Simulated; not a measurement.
# WSe2: stress in a strained cell, part 2 of 2

Aim: deform WSe2 (equal xx and yy strain of -3 %) and compute stress, forces and field gradients with LAPW, PAW and all-electron datasets made for the crystal.

DFT PBEsol; a database cell (COD). «Crystal datasets» are all-electron PAW datasets made for this crystal.

## (5) All-electron PAW on datasets made for the crystal

input.yaml reads:

```yaml
crystal:
  lattice:
    - [3.191298497, 0.0, 0.0]
    - [-1.5956492484, 2.7637455694, 0.0]
    - [0.0, 0.0, 12.97]
  atoms:
    - { symbol: W, position: [0.3333333333, 0.6666666667, 0.25] }
    - { symbol: W, position: [0.6666666667, 0.3333333333, 0.75] }
    - { symbol: Se, position: [0.3333333333, 0.6666666667, 0.621] }
    - { symbol: Se, position: [0.6666666667, 0.3333333333, 0.121] }
    - { symbol: Se, position: [0.3333333333, 0.6666666667, 0.879] }
    - { symbol: Se, position: [0.6666666667, 0.3333333333, 0.379] }
kpoints:
  mp_grid: { grid: [11, 11, 3] }
scf:
  occupations: { method: fermi_dirac, width: 0.08 }
hamiltonian:
  xc: pbesol
  pseudopotentials: { kind: all_electron, datasets: crystal }
output:
  forces: true
  stress: true
  eigenvalues: true
  efg: { contact_densities: true }
```

Command:

```console
$ dft run input.yaml --threads 2 --pin off --max-ram 8192MiB --backend cpu --events-out ev --progress --plain --runs-dir out
```

The log of the run:

```text
hamiltonian.pseudopotentials.datasets: crystal makes datasets for this crystal and solves the spheres of its atoms anew in each pass: cutoff 300.0 eV, the density's 1200.0 eV; for an error of 0.50 meV an atom under PBE, 3.0 meV for the cell; an energy difference from a run of another recipe may be off by several times the error for the cell, under r2SCAN by more, where some 0.1 meV an atom stays at smaller errors; Se in spheres of 1.111 Å, 6 of its electrons in bands, 10 on its site; W in spheres of 1.376 Å, 6 of its electrons in bands, 22 on its site; only band paths and densities of states list, in semicore columns, the levels of the semicore shells that are solved separately: 3d of Se, 4f of W, 5s of W, 5p of W
band count auto-derived: 29 (N_el = 36.0; filled up to band 18; 24 by the electrons, moments and atoms)
W: output.efg is read without spin–orbit coupling, which moves field gradients at and beside such atoms by some per cent and up to a factor of two; PAW files take it under magnetization.noncollinear and magnetization.spin_orbit
Engine: dft
Pseudopotentials: kind: all_electron
Pseudopotential: W, paw, valence charge 28, recommended cutoff 300 eV (normal), Koelling and Harmon's equation, gaussian nucleus
Pseudopotential: Se, paw, valence charge 16, recommended cutoff 300 eV (normal), Koelling and Harmon's equation, gaussian nucleus
Functional definition: PBEsol
  exchange = pbesol_x
  correlation = pbesol_c
Crystal: 6 atoms, lattice volume = 114.395 Å³
Basis set: ecut = 300 eV, 1375 PW (Γ), exchange–correlation on 40×40×150 points (8 copies of the dense FFT grid, shifted against one another)
Bands: 29, of which v1, the nominal top of the filled ones, is band 18 counted from 1 (17 counted from 0)
Symmetry: 24 space group operations
Space group: P63/mmc (ITA 194), of the structure as read, at distance tolerance 4.9e-5 Å
k-points: 32 of 363
Non-local potential: W, projectors of the file, l = 0: 1, l = 1: 1, l = 2: 2
Non-local potential: Se, projectors of the file, l = 0: 1, l = 1: 1
PAW form: soft (Blöchl's): semilocal exchange-correlation on the pseudo side does not see the compensation charge
PAW one-centre angular grid: W, 590 points (default); XC on its mesh's 1823 points in the sphere
PAW one-centre angular grid: Se, 110 points (default); XC on its mesh's 1833 points in the sphere
Initial density: superposition of atomic densities (neutral atoms: chi_scale 0, normalization atom)
Initial wavefunctions: pseudopotential atomic-orbital guess
Functional: x = pbesol(κ = 0.804, μ = 0.12345679012345678), c = pbesol(β = 0.046)
iter 1 solved again at ethr=1.85e-2 eV; its pass at ethr=1.00e-1 eV (dr2=6.68e0 eV) is discarded
SCF iter   1: F=—  HF=-1142476.547692 eV  |F-HF|=—  |Δ(HF+E_count)|=         —  Δρ=6.97e-2  dr2=7.37e0  ethr=1.85e-2  ⟨swp⟩=2.8  Hψ=5326  notcnv=0
preconditioner: auto → none  [insulator: Δε(μ)=0.883 eV  Ē_g=10.192 eV  σ=0.080 eV  W_gap=0.99  n_scr=8 (ndim 8)  ℏωp=20.8 eV  f_vac=0.000  D(μ)=0.00/eV (n_scr^D=0)  ε∞_Penn≈5.2]
SCF iter   2: F=—  HF=-1142475.920110 eV  |F-HF|=—  |Δ(HF+E_count)|=   6.28e-1  Δρ=4.31e-2  dr2=8.24e0  ethr=1.85e-2  ⟨swp⟩=3.2  Hψ=2628  notcnv=0  defer=1
SCF iter   3: F=—  HF=-1142475.526285 eV  |F-HF|=—  |Δ(HF+E_count)|=   3.94e-1  Δρ=3.82e-2  dr2=5.84e0  ethr=1.85e-2  ⟨swp⟩=3.8  Hψ=2459  notcnv=0  defer=1
SCF iter   4: F=—  HF=-1142474.738773 eV  |F-HF|=—  |Δ(HF+E_count)|=   7.88e-1  Δρ=1.61e-2  dr2=7.33e-1  ethr=1.62e-2  ⟨swp⟩=2.0  Hψ=1857  notcnv=0  defer=1
iter 5 solved again at ethr=3.06e-5 eV; its pass at ethr=2.04e-3 eV (dr2=1.10e-2 eV) is discarded
SCF iter   5: F=—  HF=-1142474.632780 eV  |F-HF|=—  |Δ(HF+E_count)|=   1.06e-1  Δρ=2.29e-3  dr2=9.93e-3  ethr=3.06e-5  ⟨swp⟩=3.2  Hψ=4245  notcnv=0  defer=5
eigensolver tolerance schedule: the retry pair's looser diagonalisation over-reported the residual by 0.11 of it (diagonalisation noise at 0.11 of the residual, at the tolerance the schedule requests for it); recorded, not acted on — ethr = c·dr2/N_el stays at c = 1.0e-1
SCF iter   6: F=—  HF=-1142474.630095 eV  |F-HF|=—  |Δ(HF+E_count)|=   2.69e-3  Δρ=5.34e-4  dr2=2.01e-4  ethr=2.76e-5  ⟨swp⟩=2.2  Hψ=1520  notcnv=0  defer=4
SCF iter   7: F=—  HF=-1142474.629793 eV  |F-HF|=—  |Δ(HF+E_count)|=   3.03e-4  Δρ=2.65e-4  dr2=1.39e-4  ethr=5.59e-7  ⟨swp⟩=3.2  Hψ=2473  notcnv=0  defer=4
SCF iter   8: F=—  HF=-1142474.629765 eV  |F-HF|=—  |Δ(HF+E_count)|=   2.75e-5  Δρ=3.81e-5  dr2=4.20e-6  ethr=3.85e-7  ⟨swp⟩=2.1  Hψ=1526  notcnv=0  defer=2
SCF iter   9: F=—  HF=-1142474.629764 eV  |F-HF|=—  |Δ(HF+E_count)|=   1.14e-6  Δρ=5.00e-6  dr2=4.57e-8  ethr=1.17e-8  ⟨swp⟩=3.1  Hψ=1708  notcnv=0  defer=2
SCF iter  10: F=-1142474.629764 eV  HF=-1142474.629764 eV  |F-HF|=9.55e-9  |Δ(HF+E_count)|=   1.28e-8  Δρ=2.26e-6  dr2=7.61e-9  ethr=1.27e-10  ⟨swp⟩=3.4  Hψ=1967  notcnv=0  defer=2
SCF 1 converged in 10 iterations: F = -1142474.629760 eV  dr2 = 7.61e-9
  Residual-converged pass: ⟨swp⟩=3.2  Hψ=1765  notcnv=0  max |occ|·‖R‖ = 6.6e-6 eV (tolerance 6.7e-6 eV)  dr2=7.87e-9  dr2_onsite=2.19e-8  max |Δocc| = 1.4e-8
SCF converged after 10 iterations
Free energy (F): -1142474.629760 eV
Harris-Foulkes:  -1142474.629760 eV  (|F-HF|=9.55e-9)
Internal energy: -1142474.629659 eV  (E = F + TS)
E sigma→0 (E₀):  -1142474.629709 eV
Entropy (-TS):   -0.000101 eV (-0.017 meV/atom)
Past the cutoff: the bands carry plane waves up to 1.75 times it, of which those up to 1.5 times it add -0.000087 eV an atom, each by itself; the spheres take 0.000054 eV an atom off the energy for waves past 1.75 times it
By the cutoff:   a pressure is off by up to 0.005 GPa (1.2 times the spheres' own share and the shells' term, over an atom's volume, and 0.004 GPa: a bound that held against runs at twice the plane waves)
Past the cutoffs: a stress includes 0.0041 GPa for waves and charges beyond them, in addition to the slope of what the spheres take
In the spheres:  the bands' charges fall short by 2.4e-7 e at most (sound up to 1e-3), those of shells solved beside the bands by 1.5e-6 e (sound up to 5e-4)
Fermi energy:    16.544349 eV
--- Per-component energies (eV) ---
  The terms above E_closure are by the made datasets' own strengths, without shells solved beside the bands.
--- Forces (eV/Å), atoms counted from 1 ---
  atom   1  W     -0.00000000    -0.00000000    -0.00000000
  atom   2  W      0.00000000     0.00000000     0.00000000
  atom   3  Se    -0.00000000    -0.00000000    -0.57571600
  atom   4  Se     0.00000000     0.00000000    -0.57571600
  atom   5  Se     0.00000000    -0.00000000     0.57571600
  atom   6  Se     0.00000000     0.00000000     0.57571600
  max |Σ_I F_I| component: 2.22e-16 eV/Å
--- Stress (GPa, compression-positive) ---
        8.672787      -0.000000      -0.000000
       -0.000000       8.672787      -0.000000
       -0.000000      -0.000000       6.309847
  P = ⅓ Tr σ = 7.8851 GPa (78.851 kbar)
  It holds what live shells' own plane waves past their cutoff add
--- PAW observables at the nuclei: V_zz in 10²¹ V/m², potentials from the cell's mean, atoms counted from 1 ---
  atom   1  W  V_zz =   -14.621653   η = 0.0000   by run symmetry: allowed
            electrostatic potential = -14805.748409 V   contact ρ = 8806380.515820 e/Å³
  atom   2  W  V_zz =   -14.621653   η = 0.0000   by run symmetry: allowed
            electrostatic potential = -14805.748409 V   contact ρ = 8806380.515820 e/Å³
  atom   3  Se V_zz =    -7.453326   η = 0.0000   by run symmetry: allowed
            electrostatic potential = -4715.056164 V   contact ρ = 262469.901863 e/Å³
  atom   4  Se V_zz =    -7.453326   η = 0.0000   by run symmetry: allowed
            electrostatic potential = -4715.056164 V   contact ρ = 262469.901863 e/Å³
  atom   5  Se V_zz =    -7.453326   η = 0.0000   by run symmetry: allowed
            electrostatic potential = -4715.056164 V   contact ρ = 262469.901863 e/Å³
  atom   6  Se V_zz =    -7.453326   η = 0.0000   by run symmetry: allowed
            electrostatic potential = -4715.056164 V   contact ρ = 262469.901863 e/Å³
--- Band table (eV; the first three rows and the last of 32) ---
  k-point 0: bands = ["0.5089", "0.7639", "1.7674", "2.2052", "8.6758", "9.7982", "12.2491", "13.5774", "13.5774", "13.5911", "13.5911", "14.7439", "14.8179", "14.8179", "14.8663", "14.8663", "14.9227", "16.0843", "19.1768", "19.1768", "19.2277", "19.2277", "19.2857", "19.2857", "19.4925", "19.4925"]
  k-point 1: bands = ["0.5606", "0.6848", "1.8901", "2.1055", "8.8978", "9.4343", "12.7809", "13.5808", "13.5808", "13.5876", "13.5876", "13.8154", "14.8300", "14.8300", "14.8542", "14.8542", "15.5759", "15.9683", "19.1790", "19.1790", "19.1956", "19.1956", "19.3564", "19.3564", "19.4510", "19.4510"]
  k-point 2: bands = ["0.6515", "0.9063", "1.8468", "2.2717", "8.8545", "9.9780", "12.1409", "13.1709", "13.1980", "13.7145", "13.7361", "14.0453", "14.5771", "14.6333", "14.7432", "14.7986", "15.3196", "15.9101", "18.7827", "18.9077", "18.9530", "18.9637", "19.0781", "19.3222", "19.3791", "19.4898"]
  k-point 31: bands = ["3.3146", "3.3229", "3.3598", "3.3660", "10.0272", "10.0417", "10.1164", "10.1588", "11.4009", "11.4086", "11.8337", "11.9084", "12.4847", "12.5694", "13.3471", "13.4829", "15.6877", "15.8331", "17.9832", "18.0070", "18.3317", "18.9273", "19.4919", "19.6102", "20.8342", "21.1183"]
```

Wall time 19 s (2 threads of Intel Xeon 6975P-C (Granite Rapids), shared host); peak memory 1.1 GiB.

Result: pressure 7.89 GPa; gap on the k mesh 0.96 eV (an odd mesh misses the zone boundary); largest force 0.576 eV/Å; Vzz W1 -14.62 (η = 0.00), Se3 -7.45 (η = 0.00) (10²¹ V/m²).

## (6) Stress and forces compared

Stress (GPa, compression positive):

```tsv
method	xx	yy	zz	yz	xz	xy
LAPW	8.67	8.67	6.31	0.00	0.00	0.00
PAW	8.64	8.64	6.29	0.00	0.00	0.00
crystal datasets	8.67	8.67	6.31	0.00	0.00	0.00
```

Forces (eV/Å):

```tsv
atom	LAPW x	LAPW y	LAPW z	PAW x	PAW y	PAW z	crystal datasets x	crystal datasets y	crystal datasets z
W1	0.000	0.000	0.000	0.000	0.000	0.000	0.000	0.000	0.000
W2	0.000	0.000	0.000	0.000	0.000	0.000	0.000	0.000	0.000
Se3	0.000	0.000	-0.576	0.000	0.000	-0.573	0.000	0.000	-0.576
Se4	0.000	0.000	-0.576	0.000	0.000	-0.573	0.000	0.000	-0.576
Se5	0.000	0.000	0.576	0.000	0.000	0.573	0.000	0.000	0.576
Se6	0.000	0.000	0.576	0.000	0.000	0.573	0.000	0.000	0.576
```

| method | pressure (GPa) | gap on the k mesh (eV) | largest force (eV/Å) | Vzz W1 (10²¹ V/m²) | Vzz Se3 (10²¹ V/m²) | SCF cycles, all passes |
| --- | --- | --- | --- | --- | --- | --- |
| LAPW | 7.89 | 0.96 | 0.576 | – | – | 9 |
| PAW | 7.86 | 0.96 | 0.573 | -15.10 | -7.38 | 7 |
| crystal datasets | 7.89 | 0.96 | 0.576 | -14.62 | -7.45 | 10 |

## (7) Results

What follows sums up all 2 parts.

```
                                 quantity                                           value
                                 pressure  LAPW 7.89, PAW 7.86, crystal datasets 7.89 GPa
largest shear or deviatoric stress (LAPW)                                        1.58 GPa
```

**Reading.** The largest part of the stress beyond the pressure is 1.58 GPa in size, in the zz component; the atoms are carried along and not relaxed. No run of the undeformed cell stands beside it, so the pressure holds what the given cell had before the change. PAW: stress within 0.03 GPa of LAPW, forces within 3 meV/Å. Crystal datasets: stress within 0.01 GPa of LAPW, forces within 1 meV/Å. Spin-orbit coupling is left out, though the cell holds W; in elements this heavy it can shift bands and gaps by tenths of an eV.
